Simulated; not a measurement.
# Monolayer Te2W with one Te vacancy in a 2 × 1 cell: simulated STM, part 2 of 3

Aim: relax monolayer Te2W with one Te vacancy in a 2 × 1 cell, then simulate its STM images at several biases.

DFT PBE+D3(BJ), scalar-relativistic, plane waves, PAW.

### Step 4. Relaxing the atoms

The input, input.yaml:

```yaml
crystal:
  lattice:
    - [6.913702802, 0.0, 0.0]
    - [0.0, 6.2606859195, 0.0]
    - [0.0, 0.0, 21.1965011714]
  atoms:
    - { symbol: Te, position: [0.25, 0.1994589949, 0.4010095785] }
    - { symbol: Te, position: [0.75, 0.1994589949, 0.4010095785] }
    - { symbol: Te, position: [0.0, 0.7072080908, 0.4300315157] }
    - { symbol: Te, position: [0.5, 0.7072080908, 0.4300315157] }
    - { symbol: W, position: [0.0, 0.1002260221, 0.4951174485], spin: 0.5 }
    - { symbol: W, position: [0.5, 0.1002260221, 0.4951174485] }
    - { symbol: W, position: [0.25, 0.4569080206, 0.5048816446], spin: 0.5 }
    - { symbol: W, position: [0.75, 0.4569080206, 0.5048816446], spin: 0.5 }
    - { symbol: Te, position: [0.25, 0.849919987, 0.569981726] }
    - { symbol: Te, position: [0.75, 0.849919987, 0.569981726] }
    - { symbol: Te, position: [0.5, 0.3576788846, 0.5989904215] }
basis:
  ecutwfc: 420.0
  fft_grid_basis: typed
kpoints:
  mp_grid: { grid: [4, 4, 1] }
hamiltonian:
  xc: pbe
  dispersion: d3bj
  pseudopotentials: { kind: paw }
scf:
  occupations: { method: gaussian, width: 0.05 }
output:
  forces: true
  eigenvalues: true
  populations: true
efield:
  axis: 3
  dipole_correction: true
  ramp_width: 0.04
magnetization:
  spin_polarized: true
relax:
  adjacent_minimum: "off"
  f_tol: 0.04
  max_steps: 40
```

Command:

```bash
dft run input.yaml --threads 4 --pin off --max-ram 8847MiB --backend cpu --events-out ev --progress --plain --runs-dir out
```

Log:

```text
Warning: RAYON_NUM_THREADS=4 ignored (pool sized by the plan → 4); use --threads N
Engine: dft, aarch64-unknown-linux-gnu
Pseudopotentials: kind: paw
Pseudopotential: Te, paw, valence charge 16, recommended cutoff 420 eV (normal), Te.paw
Pseudopotential: W, paw, valence charge 14, recommended cutoff 420 eV (normal), W.paw
Functional definition: PBE
  parameter kappa = 0.804
  parameter beta = 0.06672455060314922
  exchange = pbe_x(kappa = kappa, mu = beta*pi^2/3)
  correlation = pbe_c(beta = beta)
Crystal: 11 atoms, lattice volume = 917.480 Å³
Basis set: ecut = 420 eV, 17985 PW (Γ), exchange–correlation on 96×90×288 points (8 copies of the dense FFT grid, shifted against one another)
Bands: 102, of which v1, the nominal top of the filled ones, is band 84 counted from 1 (83 counted from 0)
Symmetry: 2 space group operations
k-points: 9 of 16 (time reversal used)
Non-local potential: Te, projectors of the file, l = 0: 2, l = 1: 2, l = 2: 2, l = 3: 2
Non-local potential: W, projectors of the file, l = 0: 3, l = 1: 2, l = 2: 2, l = 3: 1
PAW form: soft (Blöchl's): semilocal exchange-correlation on the pseudo side does not see the compensation charge
PAW one-centre angular grid: Te, 590 points (default); XC on 64 Gauss nodes
PAW one-centre angular grid: W, 590 points (default); XC on 64 Gauss nodes
Initial density: superposition of atomic densities (neutral atoms: chi_scale 0, normalization atom)
Starting moments: Σ|m| = 1.5 μB on 3 of 11 sites
Initial wavefunctions: pseudopotential atomic-orbital guess
Functional: x = pbe(κ = 0.804, μ = 0.2195149727645171), c = pbe(β = 0.06672455060314922)
SCF iter   1: F=—  HF=-90402.776651 eV  |F-HF|=—  |Δ(HF+E_count)|=         —  Δρ=9.51e-3 (↑9.51e-3 ↓9.42e-3)  dr2=9.28e0  dr2_m=3.37e-2  M=0.548 μB ∫|m|=1.038 μB  β_m=0.47  ethr=3.10e-3  p=0.000 e·Å  D=9.04e-9 V/Å  ΔV_dip=-0.00 eV  dr2_dipole=2.82e-2  V_vac-E_F(+/−)=5.60/5.60 eV  ⟨swp⟩=8.3  Hψ=7816  notcnv=0  defer=8
Mixer restart at iter 1: flushing history
efield: sawtooth ramp at fractional position 0.9800 (placed from the atoms, in the widest stretch of the axis that holds none; the zero of the levels goes with the place), width 0.0400; the density the first Hamiltonian is built on has a dipole p = 0.000 e·Å; the dipole correction subtracts the counter field D = 9.04e-9 V/Å, which shifts the + side's vacuum level by -0.00 eV against the − side's; the planar-averaged density in the ramp window peaks in size at 6.0e-6 e/Å³
preconditioner: auto → LDOS  [metal: Δε(μ)=0.026 eV  Ē_g=7.251 eV  σ=0.050 eV  W_gap=0.27  n_scr=128 (ndim 8)  ℏωp=10.0 eV  f_vac=0.653  D(μ)=2.83/eV (n_scr^D=4)]
spin=Collinear: LDOS preconditioning applied to the charge; magnetization (m = ρ↑ − ρ↓) channel mixes plain (no charge-response kernel on spin).
SCF iter   2: F=—  HF=-90401.478332 eV  |F-HF|=—  |Δ(HF+E_count)|=    1.30e0  Δρ=6.15e-3 (↑6.15e-3 ↓5.75e-3)  dr2=1.41e0  dr2_m=1.62e-2  M=0.419 μB ∫|m|=0.905 μB  β_m=0.39  ethr=3.10e-3  p=-0.094 e·Å  D=-1.86e-2 V/Å  ΔV_dip=0.39 eV  dr2_dipole=1.70e-2  V_vac-E_F(+/−)=5.03/4.64 eV  ⟨swp⟩=2.8  Hψ=2647  notcnv=0  defer=196
density mixer auto → msr1: a metal under ldos (density of states about μ 0.68 of a free-electron gas's, 128 screened modes)
SCF iter   3: F=—  HF=-90401.307260 eV  |F-HF|=—  |Δ(HF+E_count)|=   1.71e-1  Δρ=3.07e-3 (↑3.07e-3 ↓2.74e-3)  dr2=2.07e-1  dr2_m=6.64e-3  M=0.331 μB ∫|m|=0.734 μB  β_m=0.53  ethr=8.37e-4  p=-0.057 e·Å  D=-1.12e-2 V/Å  ΔV_dip=0.24 eV  dr2_dipole=3.74e-4  V_vac-E_F(+/−)=4.64/4.40 eV  ⟨swp⟩=2.0  Hψ=2457  notcnv=0  defer=196
SCF iter   4: F=—  HF=-90401.364925 eV  |F-HF|=—  |Δ(HF+E_count)|=         —  Δρ=1.52e-3 (↑1.52e-3 ↓1.24e-3)  dr2=1.50e-2  dr2_m=1.12e-2  M=0.095 μB ∫|m|=0.256 μB  β_m=0.53  ethr=1.23e-4  p=-0.044 e·Å  D=-8.67e-3 V/Å  ΔV_dip=0.18 eV  dr2_dipole=7.78e-5  V_vac-E_F(+/−)=4.46/4.28 eV  ⟨swp⟩=2.0  Hψ=2462  notcnv=0  defer=196
SCF iter   5: F=—  HF=-90401.366623 eV  |F-HF|=—  |Δ(HF+E_count)|=   1.70e-3  Δρ=7.69e-4 (↑7.69e-4 ↓6.69e-4)  dr2=2.50e-3  dr2_m=3.46e-3  M=0.073 μB ∫|m|=0.178 μB  β_m=0.76  ethr=8.95e-6  p=-0.041 e·Å  D=-8.11e-3 V/Å  ΔV_dip=0.17 eV  dr2_dipole=1.86e-5  V_vac-E_F(+/−)=4.45/4.28 eV  ⟨swp⟩=2.2  Hψ=2487  notcnv=0  defer=192
SCF iter   6: F=—  HF=-90401.369150 eV  |F-HF|=—  |Δ(HF+E_count)|=   2.53e-3  Δρ=1.97e-4 (↑1.97e-4 ↓1.96e-4)  dr2=8.72e-4  dr2_m=2.25e-4  M=0.035 μB ∫|m|=0.070 μB  β_m=0.73  ethr=1.49e-6  p=-0.039 e·Å  D=-7.60e-3 V/Å  ΔV_dip=0.16 eV  dr2_dipole=2.05e-5  V_vac-E_F(+/−)=4.44/4.28 eV  ⟨swp⟩=2.0  Hψ=3308  notcnv=0  defer=192
SCF iter   7: F=—  HF=-90401.369226 eV  |F-HF|=—  |Δ(HF+E_count)|=   7.57e-5  Δρ=1.01e-4 (↑9.20e-5 ↓1.01e-4)  dr2=1.17e-4  dr2_m=6.05e-5  M=0.023 μB ∫|m|=0.043 μB  β_m=0.75  ethr=5.19e-7  p=-0.039 e·Å  D=-7.74e-3 V/Å  ΔV_dip=0.16 eV  dr2_dipole=5.72e-7  V_vac-E_F(+/−)=4.44/4.28 eV  ⟨swp⟩=2.1  Hψ=3076  notcnv=0  defer=192
SCF iter   8: F=—  HF=-90401.369317 eV  |F-HF|=—  |Δ(HF+E_count)|=   9.11e-5  Δρ=4.03e-5 (↑3.58e-5 ↓4.03e-5)  dr2=1.38e-5  dr2_m=1.02e-5  M=0.012 μB ∫|m|=0.020 μB  β_m=0.81  ethr=6.98e-8  p=-0.040 e·Å  D=-7.79e-3 V/Å  ΔV_dip=0.17 eV  dr2_dipole=2.75e-9  V_vac-E_F(+/−)=4.45/4.28 eV  ⟨swp⟩=3.0  Hψ=3553  notcnv=0  defer=192
SCF iter   9: F=—  HF=-90401.369344 eV  |F-HF|=—  |Δ(HF+E_count)|=   2.70e-5  Δρ=1.87e-5 (↑1.75e-5 ↓1.87e-5)  dr2=6.43e-6  dr2_m=2.00e-6  M=0.005 μB ∫|m|=0.009 μB  β_m=0.78  ethr=8.23e-9  p=-0.039 e·Å  D=-7.78e-3 V/Å  ΔV_dip=0.16 eV  dr2_dipole=6.60e-8  V_vac-E_F(+/−)=4.44/4.28 eV  ⟨swp⟩=3.0  Hψ=3656  notcnv=0  defer=192
SCF iter  10: F=—  HF=-90401.369348 eV  |F-HF|=—  |Δ(HF+E_count)|=   4.02e-6  Δρ=8.43e-6 (↑8.39e-6 ↓8.43e-6)  dr2=8.56e-7  dr2_m=4.70e-7  M=0.003 μB ∫|m|=0.005 μB  β_m=0.82  ethr=3.83e-9  p=-0.039 e·Å  D=-7.79e-3 V/Å  ΔV_dip=0.17 eV  dr2_dipole=4.27e-9  V_vac-E_F(+/−)=4.44/4.28 eV  ⟨swp⟩=2.4  Hψ=3220  notcnv=0  defer=192
SCF iter  11: F=—  HF=-90401.369349 eV  |F-HF|=—  |Δ(HF+E_count)|=   1.58e-6  Δρ=3.63e-6 (↑3.63e-6 ↓3.23e-6)  dr2=3.24e-7  dr2_m=6.78e-8  M=0.001 μB ∫|m|=0.002 μB  β_m=0.82  ethr=5.10e-10  p=-0.040 e·Å  D=-7.80e-3 V/Å  ΔV_dip=0.17 eV  dr2_dipole=1.96e-8  V_vac-E_F(+/−)=4.44/4.28 eV  ⟨swp⟩=11.7  Hψ=8552  notcnv=0
SCF iter  12: F=-90401.369350 eV  HF=-90401.369350 eV  |F-HF|=1.04e-7  |Δ(HF+E_count)|=   4.29e-7  Δρ=1.96e-6 (↑1.96e-6 ↓1.83e-6)  dr2=2.49e-7  dr2_m=1.65e-8  M=0.001 μB ∫|m|=0.001 μB  ethr=1.93e-10  p=-0.039 e·Å  D=-7.78e-3 V/Å  ΔV_dip=0.16 eV  dr2_dipole=2.29e-8  V_vac-E_F(+/−)=4.44/4.28 eV  ⟨swp⟩=5.3  Hψ=4021  notcnv=0
WARN: the starting moments were not kept: the SCF closed with an absolute magnetisation of 1.0e-3 μB, where they sum to 1.5 μB in size (3 sites). That is at most 0.1 of that sum. Measured as dr2_m measures the in/out step, that magnetisation stands 4.5e-8 eV from none, at or under the dr2_threshold of 4.0e-5 eV: it is no larger than a step whose dr2_m would equal this threshold. The system may hold no moment; this SCF shows only that its start led to no more than that. To try another start: raise the starting moments (crystal.atoms[].spin, magnetization.per_species, magnetization.initial_magnetization, or on a non-collinear deck that types none of these the spinor_matrix: blocks that start its atoms; where the total moment is fixed, keep their sum and leave initial_magnetization as it is; typed ones take the place of any that the run laid by itself, positive ones on a crystal's lanthanoids without a Hubbard term where scf.initial_density.shell_occupations: [] is typed) or, if the notice of its spin-set hold's release reads "site moments contracting" or "site moments show no strong build", lengthen the hold (scf.mixing.spin_hold: { on: { confirm: 4 } }). Each may lead to a state that holds a moment. A second SCF, from the converged charge density, with the starting moments and any scf.initial_density.shell_occupations laid on it anew, would have followed, and was not run: the deck does not ask for one (magnetization.retry_lost_moments is false, the default). To let it run, set magnetization.retry_lost_moments: true and run the deck again, where that key's refused combinations let it; where memory then withholds it, that run's warning says so.
SCF 1 converged in 12 iterations: F = -90401.369350 eV  dr2 = 2.49e-7
relax step   1: F+E_penalty+E_count = -90401.36934981 eV  Δ(F+E_penalty+E_count) = +0.000e0 eV  max|allowed force component| = 1.144e0 eV/Å  Δτ_max = 0.0000 Å  (12 SCF iters, dr2 threshold 4.00e-5 eV, accepted)
[... 21 lines left out ...]
relax step   2: F+E_penalty+E_count = -90401.27273708 eV  Δ(F+E_penalty+E_count) = +9.661e-2 eV  max|allowed force component| = 2.053e0 eV/Å  Δτ_max = 0.1950 Å  (8 SCF iters, dr2 threshold 8.17e-5 eV, rejected (line search))
[... 23 lines left out ...]
relax step   3: F+E_penalty+E_count = -90401.58048971 eV  Δ(F+E_penalty+E_count) = -2.111e-1 eV  max|allowed force component| = 2.116e-1 eV/Å  Δτ_max = 0.0950 Å  (12 SCF iters, accepted)
[... 17 lines left out ...]
relax step   4: F+E_penalty+E_count = -90401.56529613 eV  Δ(F+E_penalty+E_count) = +1.519e-2 eV  max|allowed force component| = 5.083e-1 eV/Å  Δτ_max = 0.0875 Å  (10 SCF iters, dr2 threshold 2.80e-6 eV, rejected (line search))
[... 17 lines left out ...]
relax step   5: F+E_penalty+E_count = -90401.59920682 eV  Δ(F+E_penalty+E_count) = -1.872e-2 eV  max|allowed force component| = 5.167e-2 eV/Å  Δτ_max = 0.0427 Å  (11 SCF iters, accepted)
[... 16 lines left out ...]
relax step   6: F+E_penalty+E_count = -90401.59999295 eV  Δ(F+E_penalty+E_count) = -7.861e-4 eV  max|allowed force component| = 2.418e-2 eV/Å  Δτ_max = 0.0083 Å  (10 SCF iters, accepted)
SCF converged after 10 iterations
Stability not checked: this state was not tested for a lower state beside it, because the mixer in use, unlike msr1, does not test its closes by its own steps (another_mixer; see scf.mixing.algorithm and scf.lower_state_search)
Magnetization: 0.0000 μB (84.0000 up, 84.0000 down)
Absolute magnetization: 0.0000 μB (∫|ρ↑−ρ↓|, with the PAW one-centre terms)
Spin contamination: 0.0000 ħ² per cell (⟨S²⟩ above its minimum at these occupations)
Per-site moments (μB) at R_I (Å): [(-7.699480983815574e-9, 1.1167567482201446), (-7.69948098696209e-9, 1.1167567482201441), (-1.963962893296499e-8, 1.1520430746652792), (-6.203922032233032e-8, 1.1625628216416601), (1.1461040337215733e-7, 1.098052895710122), (9.445438954471399e-8, 1.1179104605981793), (1.342037160098204e-7, 1.0980528957101223), (1.3420371602445625e-7, 1.098052895710122), (-6.179616835385546e-8, 1.172487077637547), (-6.179616836684693e-8, 1.1724870776375464), (-4.521950990322145e-8, 1.1179104605981793)]
Free energy (F): -90401.599993 eV
Harris-Foulkes:  -90401.599993 eV  (|F-HF|=1.97e-8)
Internal energy: -90401.596010 eV  (E = F + TS)
E sigma→0 (E₀):  -90401.598002 eV
Entropy (-TS):   -0.003983 eV (-0.362 meV/atom)
Fermi energy:    0.798398 eV
Dipole field:    D = -0.011189 V/Å  (p = -0.056734 e·Å, saw-weighted, corrected)
Work function:   Φ+ = 4.5863 eV   Φ− = 4.3491 eV
Levels:          The Fermi level and band energies are counted from a zero that moves with the ramp; work functions are not
--- Per-component energies (eV) ---
  E_band       = -4270.221714
  E_kinetic    = 3059.773841
  E_local      = -129437.032972  (includes V_loc(G=0)·N_el)
  E_nonlocal   = -2163.770891
  E_hartree    = 64557.077131
  E_xc         = -1933.070036
  E_vxc        = -1678.017553  (∫ρ·V_xc dr)
  E_paw        = -66889.765091  (= ΣΔE_a)
  E_vpaw       = -3164.955094  (= ΣTr[D̂ρ^β])
  E_aug_tail   = -0.001569  (compensation charges beyond the density's cutoff)
  E_efield     = 0.000317  (sawtooth field / dipole correction)
  E_vefield    = -0.374369  (∫n·V_field dr)
  E_ewald      = 42409.091199
  E_disp       = -3.897939  (pairwise vdW)
  E_smearing   = -0.003983  (= −TS)
  E_closure    = 0.000000  (closes the sum)
  Σ components = -90401.599993   (vs F -90401.599993, Δ=0.00e0)
--- Forces (eV/Å), atoms counted from 1 ---
  atom   1  Te    -0.00323784     0.00743635    -0.00358026
  atom   2  Te     0.00323784     0.00743635    -0.00358026
  atom   3  Te     0.00000000    -0.00641420    -0.00240360
  atom   4  Te     0.00000000     0.01226117    -0.00758087
  atom   5  W      0.00000000    -0.02417126     0.00340581
  atom   6  W      0.00000000     0.01809469     0.00056906
  atom   7  W      0.00108646    -0.00275433     0.00276231
  atom   8  W     -0.00108646    -0.00275433     0.00276231
  atom   9  Te     0.00304733    -0.00106665     0.00542432
  atom  10  Te    -0.00304733    -0.00106665     0.00542432
  atom  11  Te     0.00000000    -0.00691701    -0.00319679
  max |Σ_I F_I| component: 8.41e-5 eV/Å
--- Band table (eV; the first three rows and the last of 18) ---
  k-point 0 ↑: bands = ["-73.3950", "-73.2860", "-73.2709", "-73.2028", "-37.8274", "-37.8024", "-37.7436", "-37.7048", "-37.6478", "-37.6241", "-37.6011", "-37.5546", "-37.3890", "-37.3850", "-37.2714", "-37.1132", "-36.3776", "-36.3664", "-36.3614", "-36.3575", "-36.3291", "-36.3259", "-36.3005", "-36.2977", "-36.2973", "-36.2929", "-36.0981", "-36.0971", "-36.0818", "-36.0776", "-36.0768", "-36.0668", "-36.0444", "-36.0432", "-36.0303", "-36.0216", "-36.0213", "-36.0204", "-36.0136", "-36.0122", "-35.9560", "-35.9533", "-35.9519", "-35.9506", "-35.9482", "-35.9481", "-35.9430", "-35.9428", "-35.8962", "-35.8433", "-35.8374", "-12.2935", "-11.0825", "-10.3995", "-10.3258", "-10.2208", "-9.8891", "-9.8111", "-5.1157", "-4.7810", "-4.6290", "-4.1036", "-4.1003", "-3.7614", "-3.5343", "-3.2947", "-3.0465", "-2.8716", "-2.1560", "-2.0933", "-1.8874", "-1.6435", "-1.5601", "-1.3366", "-1.1744", "-1.0138", "-0.8776", "-0.8385", "-0.8066", "-0.5648", "-0.2900", "0.1610", "0.4117", "0.9539", "1.4117", "1.5867", "2.1035", "2.1977", "2.4560", "2.4801", "2.5512", "2.8068", "2.8860", "3.2262", "3.4697", "3.7331", "4.0935", "4.2563", "4.3639", "4.7219", "4.7670", "4.9794"]
[... 3 lines left out ...]
--- Relaxed structure (6 steps of the walk, 4 accepted, 0 SCFs on fresh bases) ---
  F+E_penalty+E_count = -90401.59999295 eV   max|allowed force component| = 2.418e-2 eV/Å
  atoms:
    - { symbol: Te, position: [0.2544182299955728, 0.19975610777799943, 0.4005283268512987] }
    - { symbol: Te, position: [0.7455817700044274, 0.19975610777799943, 0.4005283268512987] }
    - { symbol: Te, position: [0.0, 0.7095284820069755, 0.4271425093063392] }
    - { symbol: Te, position: [0.5, 0.6990422612565609, 0.43370577509287805] }
    - { symbol: W, position: [0.0, 0.11246533807944797, 0.49413478227685237] }
    - { symbol: W, position: [0.5, 0.09586069234851845, 0.4964889412457839] }
    - { symbol: W, position: [0.23015947539226697, 0.45164443342191013, 0.5041028726053753] }
    - { symbol: W, position: [0.7698405246077332, 0.45164443342191013, 0.5041028726053753] }
    - { symbol: Te, position: [0.23674684003484528, 0.8504370000384347, 0.571783531476134] }
    - { symbol: Te, position: [0.7632531599651547, 0.8504370000384347, 0.571783531476134] }
    - { symbol: Te, position: [0.5, 0.3645492592318089, 0.5967327783125307] }
--- Löwdin populations: 11 sites ---
  site symbol       q [e]    m [muB]
     0     Te     15.8741    -0.0000
     1     Te     15.8741    -0.0000
     2     Te     16.0451    -0.0000
     3     Te     16.0172    -0.0000
     4      W     13.8333     0.0000
     5      W     13.8312     0.0000
     6      W     13.8038     0.0000
     7      W     13.8038     0.0000
     8     Te     16.0304    -0.0000
     9     Te     16.0304    -0.0000
    10     Te     15.9975    -0.0000
  spilling = 0.005114 (of n_electrons = 168.000000)
```

It took 5.2 min on 4 threads of Arm Neoverse V2, shared host; peak memory 2.8 GiB.

Step by step:

```csv
step,energy from step 1 (eV/cell),largest force component (eV/Å)
1,0.0000,1.1435
2,0.0966,2.0531
3,-0.2111,0.2116
4,-0.1959,0.5083
5,-0.2299,0.0517
6,-0.2306,0.0242
```

Step 1 is the start. Steps 2, 4 were tried and not accepted.

Read from this run: work function 4.59 eV (top face), 4.35 eV (bottom face); dipole along +c -0.057 e·Å per cell.

[end of part 2 of 3]
